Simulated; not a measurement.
# InH₃+ (doublet): the correlation ladder at angle H3–In1–H4 = 92.0°, def2-SVP

Aim: climb from Hartree-Fock through coupled cluster and multireference methods for InH₃+ (doublet) at one geometry and basis, and see what each rung misses.

The runs use an electronic-structure code, Gaussian basis; def2-SVP, core rule «outside noble gas», up to 9 orbitals frozen.

The runs, in order: UHF; CCSD(T) on ROHF; CCSD(T) on UHF; BCCD(T) on ROHF; CISD; CCSDT(Q) on ROHF; CCSDT(Q) on UHF; CASSCF and MRCISD+Q, 3 electrons in 3 orbitals; CASSCF and NEVPT2, 3 electrons in 3 orbitals; Full CI.

32 further runs of the same task are left out: 16 for a known fault of the program, 2 for a mislabelled method, 11 that didn't finish, 3 set aside as unsound or not needed.

**1. The geometry**

The geometry derives from a PBE0/def2-TZVP stationary point (not a proven minimum). One angle is set to the value named; bond lengths are kept. No spin-orbit coupling is included. Elements past krypton take def2 core potentials.

4 atoms, charge 1, spin multiplicity 2.

Atoms are counted from 1 here; the program's logs count them from 0.

Bond lengths: In1–H3 1.669 Å, In1–H4 1.668 Å. Angles: H3–In1–H4 92.0°.

In the tables R marks a restricted open-shell determinant and U an unrestricted one; 'pair' is the active space of 3 electrons in 3 orbitals; energies count from the table's Hartree-Fock row.

**2. UHF**

in.yaml reads:

```yaml
crystal:
  periodic: [false, false, false]
  atoms:
    - {symbol: In, position_ang: [0.000000, -0.000298, 0.000020]}
    - {symbol: H, position_ang: [0.000000, 2.351541, -0.068968]}
    - {symbol: H, position_ang: [0.000000, -1.193409, -1.166344]}
    - {symbol: H, position_ang: [0.000000, -1.124228, 1.233018]}
basis:
  gaussian: {orbitals: def2-SVP}
total_charge: 1
magnetization: {spin_polarized: true, initial_magnetization: 1}
hamiltonian: {xc: hf}
output: {orbitals: {seedname: orbitals}}
```

Run with:

```
$ dft run in.yaml --threads 1 --pin off --events-out ev --progress --plain --max-ram 2393MiB
```

Output:

```text
Functional definition: HF
  name "HF"
  cite "Fock, Z. Phys. 61, 126 (1930) doi:10.1007/BF01340294"
  parent pbe
  exchange = exact_x
  correlation = 0
492 factors; integrals over basis functions are off by at most 6.8e-4 eV
mean field evaluation 1: about -5182.5238 eV, gradient 9.7e0 eV
mean field evaluation 2: about -5182.5446 eV, gradient 9.7e0 eV
mean field evaluation 4: about -5184.0611 eV, gradient 1.3e0 eV
mean field evaluation 8: about -5184.1049 eV, gradient 4.4e-2 eV
mean field evaluation 16: about -5184.1051 eV, gradient 2.3e-3 eV
mean field evaluation 32: about -5179.6927 eV, gradient 1.7e1 eV
mean field evaluation 64: about -5184.1414 eV, gradient 4.9e-2 eV
mean field evaluation 96: about -5183.5832 eV, gradient 8.0e-1 eV
mean field evaluation 128: about -5184.1051 eV, gradient 1.1e-4 eV
mean field -5184.14231055 eV, -190.5137159750 hartree, gradient 1.4e-5 eV, S^2 0.977539; 4 other end points of the search recorded, 0 dependent functions left out
reference -5184.14231055 eV, -190.5137159750 hartree; 12, 11 occupied and 29, 30 virtual orbitals, 492 factors
Total energy: -5184.14231055 eV, -190.5137159750 hartree
```

Wall time 0.93 s (1 thread of Arm Neoverse V2, shared host).

From the report: ⟨S²⟩ of the determinant 0.978 (pure doublet: 0.75).

**3. CCSD(T) on ROHF**

Changes to in.yaml since step 2:

```diff
@@ -10,4 +10,4 @@
 total_charge: 1
-magnetization: {spin_polarized: true, initial_magnetization: 1}
-hamiltonian: {xc: hf}
-output: {orbitals: {seedname: orbitals}}
+magnetization: {spin_polarized: false, initial_magnetization: 1}
+correlation: {method: ccsd_t, electrons: outside_noble_gas}
+output: {forces: true}
```

Launched as before.

Output:

```text
Functional definition: HF
  name "HF"
  cite "Fock, Z. Phys. 61, 126 (1930) doi:10.1007/BF01340294"
  parent pbe
  exchange = exact_x
  correlation = 0
492 factors; integrals over basis functions are off by at most 6.8e-4 eV
mean field evaluation 1: about -5182.4203 eV, gradient 1.2e1 eV
mean field evaluation 2: about -5182.4411 eV, gradient 1.2e1 eV
mean field evaluation 4: about -5183.5927 eV, gradient 6.3e0 eV
mean field evaluation 8: about -5184.0925 eV, gradient 6.1e-1 eV
mean field evaluation 16: about -5182.4202 eV, gradient 1.2e1 eV
mean field evaluation 32: about -5183.2552 eV, gradient 4.2e-1 eV
mean field evaluation 64: about -5183.2193 eV, gradient 1.4e0 eV
mean field evaluation 96: about -5183.0229 eV, gradient 8.5e-5 eV
mean field -5184.09527512 eV, -190.5119874546 hartree, gradient 3.7e-6 eV, S^2 0.750000; 5 other end points of the search recorded, 0 dependent functions left out
mean field evaluation 128: about -5184.1423 eV, gradient 3.5e-2 eV
determinant -5184.09527512 eV, -190.5119874546 hartree, with singles and doubles -5186.05617580 eV, -190.5840492256 hartree
determinant -5183.29120273 eV, -190.4824383393 hartree, with singles and doubles -5185.86112960 eV, -190.5768814098 hartree
determinant -5183.22441960 eV, -190.4799841047 hartree, with singles and doubles -5185.87456534 eV, -190.5773751644 hartree
determinant -5183.02293689 eV, -190.4725797517 hartree, with singles and doubles -5185.95252742 eV, -190.5802402179 hartree
determinant -5184.09527512 eV, -190.5119874546 hartree, with singles and doubles -5186.04424914 eV, -190.5836109287 hartree
determinant -5183.29120273 eV, -190.4824383393 hartree, with singles and doubles -5185.84197724 eV, -190.5761775735 hartree
determinant -5183.22441960 eV, -190.4799841047 hartree, with singles and doubles -5185.84038604 eV, -190.5761190981 hartree
determinant -5183.02293689 eV, -190.4725797517 hartree, with singles and doubles -5185.90578831 eV, -190.5785225873 hartree
determinant -5184.09527512 eV, -190.5119874546 hartree, with singles and doubles -5186.04515029 eV, -190.5836440456 hartree
determinant -5183.29120273 eV, -190.4824383393 hartree, with singles and doubles -5185.84438516 eV, -190.5762660629 hartree
determinant -5183.22441960 eV, -190.4799841047 hartree, with singles and doubles -5185.84182574 eV, -190.5761720061 hartree
determinant -5183.02293689 eV, -190.4725797517 hartree, with singles and doubles -5186.00800095 eV, -190.5822788323 hartree
mean field evaluation 160: about -5184.0752 eV, gradient 1.7e-1 eV
9 core orbitals not correlated: weight in the atoms' cores, before any rotation towards them, 0.996 or more for the frozen orbitals, at most 0.003 for the correlated occupied ones
reference -5184.09527512 eV, -190.5119874546 hartree; 3, 2 occupied and 29, 30 virtual orbitals, 492 factors
second order -1.40362337 eV of doubles, -0.00314676 eV of singles
cycle   1  -1.94987619 eV  change   -1.0e-6 eV  update   3.4e-6
cycle   2  -1.94987723 eV  change   -1.0e-6 eV  update   2.7e-6
cycle   3  -1.94987751 eV  change   -2.8e-7 eV  update   2.4e-6
cycle   4  -1.94987655 eV  change    9.6e-7 eV  update   2.1e-6
perturbative correction -0.02754311 eV, -0.0010121905 hartree
the calculation of the forces begins
Total energy: -5186.07269477 eV, -190.5846562866 hartree
Atom 0 at     0.000000    -0.000298     0.000020 Å, force    -0.000000    -0.119848     0.004523 eV/Å
Atom 1 at     0.000000     2.351541    -0.068968 Å, force     0.000000    -0.178104     0.004575 eV/Å
Atom 2 at     0.000000    -1.193409    -1.166344 Å, force    -0.000000     0.086992    -2.167530 eV/Å
Atom 3 at     0.000000    -1.124228     1.233018 Å, force     0.000000     0.210961     2.158432 eV/Å
Dipole moment:    -0.000000     0.686871    -0.020101 e Å
```

Run time: 2.9 s. Hardware: 1 thread of Arm Neoverse V2, shared host.

From the report: correlation -1.9774 eV; T1 0.025; largest double amplitude 0.09.

**4. CCSD(T) on UHF**

Changes to in.yaml since step 3:

```diff
@@ -10,3 +10,3 @@
 total_charge: 1
-magnetization: {spin_polarized: false, initial_magnetization: 1}
+magnetization: {spin_polarized: true, initial_magnetization: 1}
 correlation: {method: ccsd_t, electrons: outside_noble_gas}
```

The command is unchanged.

Output:

```text
Functional definition: HF
  name "HF"
  cite "Fock, Z. Phys. 61, 126 (1930) doi:10.1007/BF01340294"
  parent pbe
  exchange = exact_x
  correlation = 0
492 factors; integrals over basis functions are off by at most 6.8e-4 eV
mean field evaluation 1: about -5182.5238 eV, gradient 9.7e0 eV
mean field evaluation 2: about -5182.5446 eV, gradient 9.7e0 eV
mean field evaluation 4: about -5184.0611 eV, gradient 1.3e0 eV
mean field evaluation 8: about -5184.1049 eV, gradient 4.4e-2 eV
mean field evaluation 16: about -5184.1051 eV, gradient 2.3e-3 eV
mean field evaluation 32: about -5183.8397 eV, gradient 3.2e0 eV
mean field evaluation 64: about -5184.1419 eV, gradient 1.2e-2 eV
mean field evaluation 96: about -5183.4792 eV, gradient 3.6e-1 eV
mean field evaluation 128: about -5183.6086 eV, gradient 7.5e-1 eV
mean field evaluation 160: about -5183.5353 eV, gradient 5.7e-1 eV
mean field evaluation 192: about -5171.7996 eV, gradient 1.6e1 eV
mean field evaluation 224: about -5183.5181 eV, gradient 4.6e-1 eV
mean field evaluation 256: about -5183.4965 eV, gradient 2.8e-1 eV
mean field evaluation 288: about -5183.5096 eV, gradient 2.5e-1 eV
mean field -5184.14231055 eV, -190.5137159750 hartree, gradient 5.4e-6 eV, S^2 0.977539; 8 other end points of the search recorded, 0 dependent functions left out
determinant -5184.14231055 eV, -190.5137159750 hartree, with singles and doubles -5186.04007778 eV, -190.5834576341 hartree
determinant -5184.14188159 eV, -190.5137002107 hartree, with singles and doubles -5186.03984167 eV, -190.5834489573 hartree
determinant -5183.89401256 eV, -190.5045911921 hartree, with singles and doubles -5185.84077539 eV, -190.5761334066 hartree
determinant -5183.51028103 eV, -190.4904893183 hartree, with singles and doubles -5185.88155019 eV, -190.5776318529 hartree
determinant -5183.50955145 eV, -190.4904625068 hartree, with singles and doubles -5185.88106857 eV, -190.5776141533 hartree
determinant -5181.14903695 eV, -190.4037151988 hartree, with singles and doubles -5182.59435820 eV, -190.4568297753 hartree
determinant -5184.14231055 eV, -190.5137159750 hartree, with singles and doubles -5186.03059452 eV, -190.5831091310 hartree
determinant -5184.14188159 eV, -190.5137002107 hartree, with singles and doubles -5186.03049160 eV, -190.5831053485 hartree
determinant -5183.89401256 eV, -190.5045911921 hartree, with singles and doubles -5185.84453494 eV, -190.5762715674 hartree
determinant -5183.51028103 eV, -190.4904893183 hartree, with singles and doubles -5185.86111002 eV, -190.5768806902 hartree
determinant -5183.50955145 eV, -190.4904625068 hartree, with singles and doubles -5185.86022233 eV, -190.5768480683 hartree
determinant -5184.10506268 eV, -190.5123471407 hartree, with singles and doubles -5186.05003342 eV, -190.5838234971 hartree
determinant -5184.10506268 eV, -190.5123471407 hartree, with singles and doubles -5186.04623645 eV, -190.5836839611 hartree
9 core orbitals not correlated: weight in the atoms' cores, before any rotation towards them, 0.996 or more for the frozen orbitals, at most 0.003 for the correlated occupied ones
reference -5184.10506268 eV, -190.5123471407 hartree; 3, 2 occupied and 29, 30 virtual orbitals, 492 factors
second order -1.40048004 eV of doubles, -0.00000000 eV of singles
cycle   1  -1.94117424 eV  change   -4.7e-7 eV  update   3.8e-6
cycle   2  -1.94117357 eV  change    6.7e-7 eV  update   3.1e-6
cycle   3  -1.94117315 eV  change    4.2e-7 eV  update   2.5e-6
cycle   4  -1.94117244 eV  change    7.2e-7 eV  update   2.3e-6
cycle   5  -1.94117242 eV  change    2.0e-8 eV  update   1.9e-6
cycle   6  -1.94117270 eV  change   -2.9e-7 eV  update   1.2e-6
cycle   7  -1.94117264 eV  change    5.8e-8 eV  update   6.4e-7
cycle   8  -1.94117275 eV  change   -1.1e-7 eV  update   3.7e-7
perturbative correction -0.02736391 eV, -0.0010056050 hartree
the calculation of the forces begins
Total energy: -5186.07359933 eV, -190.5846895285 hartree
Atom 0 at     0.000000    -0.000298     0.000020 Å, force    -0.000000    -0.115372     0.004025 eV/Å
Atom 1 at     0.000000     2.351541    -0.068968 Å, force     0.000000    -0.182280     0.004804 eV/Å
Atom 2 at     0.000000    -1.193409    -1.166344 Å, force    -0.000000     0.086864    -2.167340 eV/Å
Atom 3 at     0.000000    -1.124228     1.233018 Å, force     0.000000     0.210788     2.158511 eV/Å
Dipole moment:     0.000000     0.686781    -0.020067 e Å
```

Run time: 4.2 s. Hardware: 1 thread of Arm Neoverse V2, shared host.

From the report: ⟨S²⟩ of the determinant 0.755 (pure doublet: 0.75); correlation -1.9685 eV; T1 0.021; largest double amplitude 0.09.

**5. BCCD(T) on ROHF**

Changes to in.yaml since step 4:

```diff
@@ -10,4 +10,3 @@
 total_charge: 1
-magnetization: {spin_polarized: true, initial_magnetization: 1}
-correlation: {method: ccsd_t, electrons: outside_noble_gas}
-output: {forces: true}
+magnetization: {spin_polarized: false, initial_magnetization: 1}
+correlation: {method: bccd_t, electrons: outside_noble_gas}
```

Same command.

Output:

```text
Functional definition: HF
  name "HF"
  cite "Fock, Z. Phys. 61, 126 (1930) doi:10.1007/BF01340294"
  parent pbe
  exchange = exact_x
  correlation = 0
492 factors; integrals over basis functions are off by at most 6.8e-4 eV
mean field evaluation 1: about -5182.4203 eV, gradient 1.2e1 eV
mean field evaluation 2: about -5182.4411 eV, gradient 1.2e1 eV
mean field evaluation 4: about -5183.5927 eV, gradient 6.3e0 eV
mean field evaluation 8: about -5184.0925 eV, gradient 6.1e-1 eV
mean field evaluation 16: about -5182.4202 eV, gradient 1.2e1 eV
mean field evaluation 32: about -5183.2552 eV, gradient 4.2e-1 eV
mean field evaluation 64: about -5183.2193 eV, gradient 1.4e0 eV
mean field evaluation 96: about -5183.0229 eV, gradient 8.5e-5 eV
mean field -5184.09527512 eV, -190.5119874546 hartree, gradient 3.7e-6 eV, S^2 0.750000; 5 other end points of the search recorded, 0 dependent functions left out
mean field evaluation 128: about -5184.1423 eV, gradient 3.5e-2 eV
determinant -5184.09527512 eV, -190.5119874546 hartree, with singles and doubles -5186.05617580 eV, -190.5840492256 hartree
determinant -5183.29120273 eV, -190.4824383393 hartree, with singles and doubles -5185.86112960 eV, -190.5768814098 hartree
determinant -5183.22441960 eV, -190.4799841047 hartree, with singles and doubles -5185.87456534 eV, -190.5773751644 hartree
determinant -5183.02293689 eV, -190.4725797517 hartree, with singles and doubles -5185.95252742 eV, -190.5802402179 hartree
determinant -5184.09527512 eV, -190.5119874546 hartree, with singles and doubles -5186.04424914 eV, -190.5836109287 hartree
determinant -5183.29120273 eV, -190.4824383393 hartree, with singles and doubles -5185.84197724 eV, -190.5761775735 hartree
determinant -5183.22441960 eV, -190.4799841047 hartree, with singles and doubles -5185.84038604 eV, -190.5761190981 hartree
determinant -5183.02293689 eV, -190.4725797517 hartree, with singles and doubles -5185.90578831 eV, -190.5785225873 hartree
determinant -5184.09527512 eV, -190.5119874546 hartree, with singles and doubles -5186.04515029 eV, -190.5836440456 hartree
determinant -5183.29120273 eV, -190.4824383393 hartree, with singles and doubles -5185.84438516 eV, -190.5762660629 hartree
determinant -5183.22441960 eV, -190.4799841047 hartree, with singles and doubles -5185.84182574 eV, -190.5761720061 hartree
determinant -5183.02293689 eV, -190.4725797517 hartree, with singles and doubles -5186.00800095 eV, -190.5822788323 hartree
mean field evaluation 160: about -5184.0752 eV, gradient 1.7e-1 eV
9 core orbitals not correlated: weight in the atoms' cores, before any rotation towards them, 0.996 or more for the frozen orbitals, at most 0.003 for the correlated occupied ones
reference -5184.09527512 eV, -190.5119874546 hartree; 3, 2 occupied and 29, 30 virtual orbitals, 492 factors
second order -1.40362337 eV of doubles, -0.00314676 eV of singles
cycle   1  -1.94956120 eV  change    3.1e-4 eV  update   5.4e-3
cycle   2  -1.94845588 eV  change    1.1e-3 eV  update   1.4e-3
cycle   3  -1.94764143 eV  change    8.1e-4 eV  update   8.2e-4
cycle   4  -1.94739273 eV  change    2.5e-4 eV  update   3.1e-4
cycle   5  -1.94742598 eV  change   -3.3e-5 eV  update   1.1e-4
cycle   6  -1.94747094 eV  change   -4.5e-5 eV  update   4.1e-5
cycle   7  -1.94749572 eV  change   -2.5e-5 eV  update   1.6e-5
cycle   8  -1.94750311 eV  change   -7.4e-6 eV  update   9.7e-6
cycle   9  -1.94750458 eV  change   -1.5e-6 eV  update   6.8e-6
cycle  10  -1.94750420 eV  change    3.7e-7 eV  update   4.9e-6
perturbative correction -0.02953221 eV, -0.0010852888 hartree
Total energy: -5186.07231153 eV, -190.5846422027 hartree
```

Run time: 2.4 s. Hardware: 1 thread of Arm Neoverse V2, shared host.

From the report: correlation -1.9770 eV; largest double amplitude 0.09.

**6. CISD**

Changes to in.yaml since step 5:

```diff
@@ -11,2 +11,2 @@
 magnetization: {spin_polarized: false, initial_magnetization: 1}
-correlation: {method: bccd_t, electrons: outside_noble_gas}
+correlation: {active_space: {ras: {orbitals: [2, 1, 29], electrons: 5, max_holes: 2, max_particles: 2}, fixed_orbitals: true}}
```

The command is unchanged.

Output:

```text
Functional definition: HF
  name "HF"
  cite "Fock, Z. Phys. 61, 126 (1930) doi:10.1007/BF01340294"
  parent pbe
  exchange = exact_x
  correlation = 0
492 factors; integrals over basis functions are off by at most 6.8e-4 eV
mean field evaluation 1: about -5182.4203 eV, gradient 1.2e1 eV
mean field evaluation 2: about -5182.4411 eV, gradient 1.2e1 eV
mean field evaluation 4: about -5183.5927 eV, gradient 6.3e0 eV
mean field evaluation 8: about -5184.0925 eV, gradient 6.1e-1 eV
mean field evaluation 16: about -5178.4605 eV, gradient 2.4e1 eV
mean field evaluation 32: about -5183.2912 eV, gradient 1.3e-6 eV
mean field -5184.09527512 eV, -190.5119874546 hartree, gradient 3.7e-6 eV, S^2 0.750000; 3 other end points of the search recorded, 0 dependent functions left out
reference -5184.09527512 eV, -190.5119874546 hartree; 12, 11 occupied and 29, 30 virtual orbitals, 492 factors
state -5185.99414647 eV, -190.5817696896 hartree
Total energy: -5185.99414647 eV, -190.5817696896 hartree
```

Wall time 0.63 s (1 thread of Arm Neoverse V2, shared host).

From the report: 5,694 determinants.

**7. CCSDT(Q) on ROHF**

Changes to in.yaml since step 6:

```diff
@@ -11,2 +11,2 @@
 magnetization: {spin_polarized: false, initial_magnetization: 1}
-correlation: {active_space: {ras: {orbitals: [2, 1, 29], electrons: 5, max_holes: 2, max_particles: 2}, fixed_orbitals: true}}
+correlation: {method: ccsdt_q, electrons: outside_noble_gas}
```

The command is unchanged.

Output:

```text
Functional definition: HF
  name "HF"
  cite "Fock, Z. Phys. 61, 126 (1930) doi:10.1007/BF01340294"
  parent pbe
  exchange = exact_x
  correlation = 0
873 factors; integrals over basis functions are off by at most 1.4e-7 eV
mean field evaluation 1: about -5182.4178 eV, gradient 1.2e1 eV
mean field evaluation 2: about -5182.4408 eV, gradient 1.2e1 eV
mean field evaluation 4: about -5183.5928 eV, gradient 6.3e0 eV
mean field evaluation 8: about -5184.0926 eV, gradient 6.1e-1 eV
mean field evaluation 16: about -5182.4178 eV, gradient 1.2e1 eV
mean field evaluation 32: about -5183.2553 eV, gradient 4.2e-1 eV
mean field evaluation 64: about -5183.2198 eV, gradient 1.4e0 eV
mean field evaluation 96: about -5183.0230 eV, gradient 8.5e-5 eV
mean field -5184.09534960 eV, -190.5119901916 hartree, gradient 3.6e-6 eV, S^2 0.750000; 5 other end points of the search recorded, 0 dependent functions left out
mean field evaluation 128: about -5184.1424 eV, gradient 3.5e-2 eV
determinant -5184.09534960 eV, -190.5119901916 hartree, with singles and doubles -5186.05626213 eV, -190.5840523981 hartree
determinant -5183.29127460 eV, -190.4824409807 hartree, with singles and doubles -5185.86121316 eV, -190.5768844806 hartree
determinant -5183.22448883 eV, -190.4799866487 hartree, with singles and doubles -5185.87464813 eV, -190.5773782069 hartree
determinant -5183.02300758 eV, -190.4725823493 hartree, with singles and doubles -5185.95261321 eV, -190.5802433706 hartree
determinant -5184.09534960 eV, -190.5119901916 hartree, with singles and doubles -5186.04433209 eV, -190.5836139772 hartree
determinant -5183.29127460 eV, -190.4824409807 hartree, with singles and doubles -5185.84205425 eV, -190.5761804036 hartree
determinant -5183.22448883 eV, -190.4799866487 hartree, with singles and doubles -5185.84046383 eV, -190.5761219569 hartree
determinant -5183.02300758 eV, -190.4725823493 hartree, with singles and doubles -5185.90587187 eV, -190.5785256581 hartree
determinant -5184.09534960 eV, -190.5119901916 hartree, with singles and doubles -5186.04523323 eV, -190.5836470934 hartree
determinant -5183.29127460 eV, -190.4824409807 hartree, with singles and doubles -5185.84446418 eV, -190.5762689669 hartree
determinant -5183.22448883 eV, -190.4799866487 hartree, with singles and doubles -5185.84190353 eV, -190.5761748647 hartree
determinant -5183.02300758 eV, -190.4725823493 hartree, with singles and doubles -5186.00808227 eV, -190.5822818207 hartree
mean field evaluation 160: about -5184.0953 eV, gradient 2.5e-6 eV
9 core orbitals not correlated: weight in the atoms' cores, before any rotation towards them, 0.996 or more for the frozen orbitals, at most 0.003 for the correlated occupied ones
reference -5184.09534960 eV, -190.5119901916 hartree; 3, 2 occupied and 29, 30 virtual orbitals, 873 factors
second order -1.40363876 eV of doubles, -0.00314679 eV of singles
cycle   1  -1.74013268 eV  change   -3.3e-1 eV  update   5.9e-2
cycle   2  -1.96022675 eV  change   -2.2e-1 eV  update   3.1e-2
cycle   3  -1.97854507 eV  change   -1.8e-2 eV  update   1.2e-2
cycle   4  -1.98554760 eV  change   -7.0e-3 eV  update   6.3e-3
cycle   5  -1.98728516 eV  change   -1.7e-3 eV  update   3.0e-3
cycle   6  -1.98768838 eV  change   -4.0e-4 eV  update   1.4e-3
cycle   7  -1.98844587 eV  change   -7.6e-4 eV  update   8.4e-4
cycle   8  -1.98885313 eV  change   -4.1e-4 eV  update   4.7e-4
cycle   9  -1.98862802 eV  change    2.3e-4 eV  update   1.7e-4
cycle  10  -1.98863292 eV  change   -4.9e-6 eV  update   7.2e-5
cycle  11  -1.98864288 eV  change   -1.0e-5 eV  update   3.9e-5
cycle  12  -1.98864786 eV  change   -5.0e-6 eV  update   2.5e-5
cycle  13  -1.98864155 eV  change    6.3e-6 eV  update   2.2e-5
cycle  14  -1.98863210 eV  change    9.4e-6 eV  update   2.0e-5
cycle  15  -1.98862965 eV  change    2.5e-6 eV  update   1.9e-5
cycle  16  -1.98863562 eV  change   -6.0e-6 eV  update   1.8e-5
cycle  17  -1.98864933 eV  change   -1.4e-5 eV  update   1.5e-5
cycle  18  -1.98864734 eV  change    2.0e-6 eV  update   9.8e-6
cycle  19  -1.98864007 eV  change    7.3e-6 eV  update   6.5e-6
cycle  20  -1.98863750 eV  change    2.6e-6 eV  update   3.7e-6
cycle  21  -1.98863690 eV  change    6.0e-7 eV  update   2.1e-6
cycle  22  -1.98863654 eV  change    3.6e-7 eV  update   8.8e-7
cycle  23  -1.98863633 eV  change    2.1e-7 eV  update   4.8e-7
perturbative correction -0.00021210 eV, -0.0000077945 hartree
Total energy: -5186.08419803 eV, -190.5850790234 hartree
```

It took 7 s on 1 thread of Arm Neoverse V2, shared host.

From the report: correlation -1.9888 eV; T1 0.026; largest double amplitude 0.09.

(Continued in part 2 of 2.)
